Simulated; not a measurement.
# Os (hcp type): how the settings move a single-point run

Question: which choices in the input matter for Os (hcp type)?

Program: an electronic-structure code. Level of theory: reference: DFT, PBE, all-electron PAW with datasets made for the crystal, scalar-relativistic. These are calculated values, not measurements.

**Experimental background.**

Rietveld refinement of room-temperature powder X-ray diffraction gives a = 2.7332 ± 0.0001 Å and c = 4.3182 ± 0.0001 Å for osmium metal present as a minor phase in a CsOs₂O₆ sample [2]. Zero-point motion and thermal expansion make these lengths larger than those of a static lattice, together by roughly 0.2%.

The E₂g optical phonon at the zone centre lies at 164.9 ± 0.1 cm⁻¹ at room temperature. This is the zero-pressure limit of a quadratic fit to Raman data from a high-purity single crystal in a diamond anvil cell, excited at 514 nm; some runs at 647 nm gave the same frequencies within uncertainty [1]. The initial pressure slope is 0.73 ± 0.05 cm⁻¹/GPa, with a quadratic term of −0.008 cm⁻¹/GPa² [1]. With a bulk modulus of 400 GPa taken from earlier work, the slope yields a mode Grüneisen parameter of 1.77 ± 0.12, significantly above an estimate from a previous experiment up to 4 GPa [1].

An Os L₃-edge EXAFS fit to a metal foil, with twelve neighbours in one shell, gives an Os–Os distance of 2.69 Å [3]. It merges the two slightly different neighbour distances of the hcp lattice, so the lattice constants are the sharper test.

Sources

[1] "Raman scattering in osmium under pressure" (2005, arXiv:cond-mat/0503272)
[2] "Specific Heat of the beta-Pyrochlore Oxide Superconductors CsOs2O6 and RbOs2O6" (2005, arXiv:cond-mat/0501736)
[3] "Non-trivial Topological Surface States Regulation of 1T-OsCoTe$_2$ Enables Selective C-C Coupling for Highly Efficient Photochemical CO$_2$ Reduction Toward C$_{2+}$ hydrocarbons" (2024, arXiv:2408.11369)

This is context; the session makes no direct comparison.

### Step 1. The structure to begin with

The structure is hexagonal, space group P6_3/mmc (No. 194). The conventional cell has a = 2.753 Å, b = 2.753 Å, c = 4.348 Å, α = 90.00°, β = 90.00°, γ = 120.00°. Around Os (site symmetry -6m2) lie 12 Os at 2.69 to 2.75 Å.

Structure file:

```xyz
2
Lattice="2.7532 0.0000 0.0000 -1.3766 2.3844 0.0000 0.0000 0.0000 4.3480" Properties=species:S:1:pos:R:3 pbc="T T T"
Os    0.0000    1.5896    1.0870
Os    1.3766    0.7948    3.2610
```

### Step 2. The reference run

Contents of input.yaml:

```yaml
crystal:
  lattice:
    - [2.7532447616, 0.0, 0.0]
    - [-1.3766223808, 2.3843799064, 0.0]
    - [0.0, 0.0, 4.3480091012]
  atoms:
    - { symbol: Os, position: [0.3333333333, 0.6666666667, 0.25] }
    - { symbol: Os, position: [0.6666666667, 0.3333333333, 0.75] }
kpoints:
  mp_grid: { grid: [16, 16, 9] }
  band_path:
    path:
      - [0.0, 0.0, 0.0]
      - [0.5, 0.0, 0.0]
      - [0.3333333333, 0.3333333333, 0.0]
      - [0.0, 0.0, 0.0]
      - [0.0, 0.0, 0.5]
      - [0.5, 0.0, 0.5]
      - [0.3333333333, 0.3333333333, 0.5]
      - [0.0, 0.0, 0.5]
      - [0.5, 0.0, 0.5]
    npoints: 8
scf:
  occupations: { method: fermi_dirac, width: 0.03 }
hamiltonian:
  xc: pbe
  pseudopotentials: { kind: all_electron, datasets: crystal }
output:
  forces: true
  stress: true
  eigenvalues: true
  efg: { contact_densities: true }
```

On the command line:

```
dft run input.yaml --threads 1 --pin off --max-ram 2048MiB --backend cpu --events-out ev --progress --plain --runs-dir out
```

The main lines of its log:

```text
[...]
Basis set: ecut = 320 eV, 379 PW (Γ), exchange–correlation on 36×36×54 points (8 copies of the dense FFT grid, shifted against one another)
[...]
k-points: 150 of 2304
[...]
SCF iter   1: F=—  HF=-938853.373327 eV  |F-HF|=—  |Δ(HF+E_count)|=         —  Δρ=1.36e-1  dr2=5.20e0  ethr=3.15e-2  ⟨swp⟩=2.0  Hψ=11631  notcnv=0
preconditioner: auto → none  [metal: Δε(μ)=0.015 eV  Ē_g=8.371 eV  σ=0.030 eV  W_gap=0.12  n_scr=2 (ndim 8)  ℏωp=27.8 eV  f_vac=0.000  D(μ)=0.98/eV (n_scr^D=2)  sad-step TF]
SCF iter   2: F=—  HF=-938852.566563 eV  |F-HF|=—  |Δ(HF+E_count)|=   8.07e-1  Δρ=8.14e-2  dr2=1.89e0  ethr=3.15e-2  ⟨swp⟩=2.1  Hψ=3910  notcnv=0
[...]
SCF iter   8: F=—  HF=-938851.834526 eV  |F-HF|=—  |Δ(HF+E_count)|=   2.27e-7  Δρ=1.65e-5  dr2=7.08e-8  ethr=3.74e-9  ⟨swp⟩=2.0  Hψ=3185  notcnv=0
SCF iter   9: F=-938851.834526 eV  HF=-938851.834526 eV  |F-HF|=9.31e-10  |Δ(HF+E_count)|=   3.12e-8  Δρ=2.24e-6  dr2=1.03e-9  ethr=4.43e-10  ⟨swp⟩=2.9  Hψ=3492  notcnv=0
[...]
SCF converged after 9 iterations
Free energy (F): -938851.834532 eV
[...]
E sigma→0 (E₀):  -938851.833112 eV
[...]
Fermi energy:    31.996478 eV
[...]
  P = ⅓ Tr σ = 0.0009 GPa (0.009 kbar)
[...]
```

It took 35 s on 1 thread of Arm Neoverse V1, shared host.

### Step 3. Changed: lower_state_search off

input.yaml: that of step 2 with these lines changed.

```diff
@@ -24,2 +24,3 @@
   occupations: { method: fermi_dirac, width: 0.03 }
+  lower_state_search: "off"
 hamiltonian:
```

On the command line:

```
dft run input.yaml --threads 1 --pin off --max-ram 2048MiB --backend cpu --events-out ev --progress --plain --runs-dir out
```

The log of the run:

```text
hamiltonian.pseudopotentials.datasets: crystal makes datasets for this crystal and solves the spheres of its atoms anew in each pass: cutoff 320.0 eV, the density's 1280.0 eV; for an error of 0.50 meV an atom under PBE, 1.0 meV for the cell; an energy difference from a run of another recipe may be off by several times the error for the cell, under r2SCAN by more, where some 0.1 meV an atom stays at smaller errors; Os in spheres of 1.344 Å, 8 of its electrons in bands, 22 on its site; only band paths and densities of states list, in semicore columns, the levels of the semicore shells that are solved separately: 4f of Os, 5s of Os, 5p of Os
band count auto-derived: 13 (N_el = 16.0; filled up to band 8; 12 by the electrons, moments and atoms)
Os: output.efg is read without spin–orbit coupling, which moves field gradients at and beside such atoms by some per cent and up to a factor of two; PAW files take it under magnetization.noncollinear and magnetization.spin_orbit
Engine: dft
Pseudopotentials: kind: all_electron
Pseudopotential: Os, paw, valence charge 30, recommended cutoff 320 eV (normal), Koelling and Harmon's equation, gaussian nucleus
Functional definition: PBE
  parameter kappa = 0.804
  parameter beta = 0.06672455060314922
  exchange = pbe_x(kappa = kappa, mu = beta*pi^2/3)
  correlation = pbe_c(beta = beta)
Crystal: 2 atoms, lattice volume = 28.544 Å³
Basis set: ecut = 320 eV, 379 PW (Γ), exchange–correlation on 36×36×54 points (8 copies of the dense FFT grid, shifted against one another)
Bands: 13, of which v1, the nominal top of the filled ones, is band 8 counted from 1 (7 counted from 0)
Symmetry: 24 space group operations
Space group: P63/mmc (ITA 194), of the structure as read, at distance tolerance 3.1e-5 Å
k-points: 150 of 2304
Non-local potential: Os, projectors of the file, l = 0: 1, l = 1: 1, l = 2: 2
PAW form: soft (Blöchl's): semilocal exchange-correlation on the pseudo side does not see the compensation charge
PAW one-centre angular grid: Os, 590 points (default); XC on its mesh's 1811 points in the sphere
Initial density: superposition of atomic densities (neutral atoms: chi_scale 0, normalization atom)
Initial wavefunctions: pseudopotential atomic-orbital guess
Functional: x = pbe(κ = 0.804, μ = 0.2195149727645171), c = pbe(β = 0.06672455060314922)
iter 1 solved again at ethr=3.15e-2 eV; its pass at ethr=1.00e-1 eV (dr2=5.05e0 eV) is discarded
SCF iter   1: F=—  HF=-938853.373327 eV  |F-HF|=—  |Δ(HF+E_count)|=         —  Δρ=1.36e-1  dr2=5.20e0  ethr=3.15e-2  ⟨swp⟩=2.0  Hψ=11631  notcnv=0
preconditioner: auto → none  [metal: Δε(μ)=0.015 eV  Ē_g=8.371 eV  σ=0.030 eV  W_gap=0.12  n_scr=2 (ndim 8)  ℏωp=27.8 eV  f_vac=0.000  D(μ)=0.98/eV (n_scr^D=2)  sad-step TF]
SCF iter   2: F=—  HF=-938852.566563 eV  |F-HF|=—  |Δ(HF+E_count)|=   8.07e-1  Δρ=8.14e-2  dr2=1.89e0  ethr=3.15e-2  ⟨swp⟩=2.1  Hψ=3910  notcnv=0
iter 3 solved again at ethr=9.18e-4 eV; its pass at ethr=1.18e-2 eV (dr2=1.47e-1 eV) is discarded
SCF iter   3: F=—  HF=-938851.806021 eV  |F-HF|=—  |Δ(HF+E_count)|=   7.61e-1  Δρ=2.36e-2  dr2=1.48e-1  ethr=9.18e-4  ⟨swp⟩=2.1  Hψ=9416  notcnv=0  defer=3
SCF iter   4: F=—  HF=-938851.831807 eV  |F-HF|=—  |Δ(HF+E_count)|=   2.58e-2  Δρ=3.66e-3  dr2=3.42e-3  ethr=9.18e-4  ⟨swp⟩=3.5  Hψ=4428  notcnv=0  defer=3
SCF iter   5: F=—  HF=-938851.833927 eV  |F-HF|=—  |Δ(HF+E_count)|=   2.12e-3  Δρ=2.62e-4  dr2=1.09e-5  ethr=2.14e-5  ⟨swp⟩=3.1  Hψ=6273  notcnv=0  defer=4
SCF iter   6: F=—  HF=-938851.834527 eV  |F-HF|=—  |Δ(HF+E_count)|=   6.00e-4  Δρ=1.31e-4  dr2=3.07e-6  ethr=6.83e-8  ⟨swp⟩=3.2  Hψ=6188  notcnv=0  defer=1
SCF iter   7: F=—  HF=-938851.834526 eV  |F-HF|=—  |Δ(HF+E_count)|=   1.05e-6  Δρ=5.10e-5  dr2=5.99e-7  ethr=1.92e-8  ⟨swp⟩=3.0  Hψ=4339  notcnv=0  defer=1
SCF iter   8: F=—  HF=-938851.834526 eV  |F-HF|=—  |Δ(HF+E_count)|=   2.27e-7  Δρ=1.65e-5  dr2=7.08e-8  ethr=3.74e-9  ⟨swp⟩=2.0  Hψ=3185  notcnv=0
SCF iter   9: F=-938851.834526 eV  HF=-938851.834526 eV  |F-HF|=9.31e-10  |Δ(HF+E_count)|=   3.12e-8  Δρ=2.24e-6  dr2=1.03e-9  ethr=4.43e-10  ⟨swp⟩=2.9  Hψ=3492  notcnv=0
SCF 1 converged in 9 iterations: F = -938851.834532 eV  dr2 = 1.03e-9
  Residual-converged pass: ⟨swp⟩=3.2  Hψ=4051  notcnv=0  max |occ|·‖R‖ = 5.2e-6 eV (tolerance 5.3e-6 eV)  dr2=9.90e-10  dr2_onsite=5.97e-10  max |Δocc| = 5.1e-10
NSCF: frozen V_eff on 65 k-points
SCF converged after 9 iterations
Free energy (F): -938851.834532 eV
Harris-Foulkes:  -938851.834532 eV  (|F-HF|=9.31e-10)
Internal energy: -938851.831691 eV  (E = F + TS)
E sigma→0 (E₀):  -938851.833112 eV
Entropy (-TS):   -0.002841 eV (-1.421 meV/atom)
Past the cutoff: the bands carry plane waves up to 1.75 times it, of which those up to 1.5 times it add -0.000151 eV an atom, each by itself; the spheres take 0.000130 eV an atom off the energy for waves past 1.75 times it
By the cutoff:   a pressure is off by up to 0.006 GPa (1.2 times the spheres' own share and the shells' term, over an atom's volume, and 0.004 GPa: a bound that held against runs at twice the plane waves)
Past the cutoffs: a stress includes 0.0017 GPa for waves and charges beyond them, in addition to the slope of what the spheres take
In the spheres:  the bands' charges fall short by 1.7e-7 e at most (sound up to 1e-3), those of shells solved beside the bands by 8.4e-8 e (sound up to 5e-4)
Fermi energy:    31.996478 eV
--- Per-component energies (eV) ---
  The terms above E_closure are by the made datasets' own strengths, without shells solved beside the bands.
--- Forces (eV/Å), atoms counted from 1 ---
  atom   1  Os    -0.00000000     0.00000000     0.00000000
  atom   2  Os     0.00000000    -0.00000000     0.00000000
  max |Σ_I F_I| component: 1.85e-17 eV/Å
--- Stress (GPa, compression-positive) ---
        0.003694      -0.000000       0.000000
        0.000000       0.003694       0.000000
        0.000000       0.000000      -0.004669
  P = ⅓ Tr σ = 0.0009 GPa (0.009 kbar)
  It holds what live shells' own plane waves past their cutoff add
--- PAW observables at the nuclei: V_zz in 10²¹ V/m², potentials from the cell's mean, atoms counted from 1 ---
  atom   1  Os V_zz =    -5.942199   η = 0.0000   by run symmetry: allowed
            electrostatic potential = -15469.221959 V   contact ρ = 10306059.817120 e/Å³
  atom   2  Os V_zz =    -5.942199   η = -0.0000   by run symmetry: allowed
            electrostatic potential = -15469.221959 V   contact ρ = 10306059.817120 e/Å³
--- Band table (eV; the first three rows and the last of 150) ---
  k-point 0: bands = ["21.2104", "24.3638", "29.0123", "29.0123", "29.2671", "29.8302", "29.8302", "30.4616", "30.4616", "31.9936", "33.6284"]
  k-point 1: bands = ["21.3619", "24.3821", "28.9180", "28.9180", "29.1791", "29.7314", "29.7314", "30.6903", "30.6903", "31.4956", "33.6480"]
  k-point 2: bands = ["21.7998", "24.4015", "28.7679", "28.7679", "28.9458", "29.4836", "29.4836", "30.3966", "31.2281", "31.2281", "33.6426"]
  k-point 149: bands = ["26.1972", "26.1983", "27.0959", "27.3220", "28.5555", "28.6665", "30.5082", "30.8797", "33.5527", "33.7061", "39.2598"]
```

Run time: 34 s. Hardware: 1 thread of Arm Neoverse V1, shared host.

The changed input (search for lower states) leaves the energy the same to the digits printed.

### Step 4. All runs together

| run | ending | energy change | pressure (GPa) | gap (eV) | force (eV/Å) | cycles | time |
| --- | --- | --- | --- | --- | --- | --- | --- |
| reference | converged | 0 | 0.0 | 0.00 | 0.00 | 9 | 35 s |
| 1: lower_state_search off | converged | 0.0 meV/atom | 0.0 | 0.00 | 0.00 | 9 | 34 s |

Residual by cycle in the longest SCF loop of each run; runs are numbered as in the table. The quantity is the density residual dr2, in eV.

```csv
cycle,reference,run 1
1,5.2,5.2
2,1.89,1.89
3,0.148,0.148
4,0.00342,0.00342
5,1.1e-5,1.1e-5
6,3.1e-6,3.1e-6
7,6.0e-7,6.0e-7
8,7.1e-8,7.1e-8
9,1.0e-9,1.0e-9
```

The changed input (search for lower states) leaves the energy the same to the digits printed.
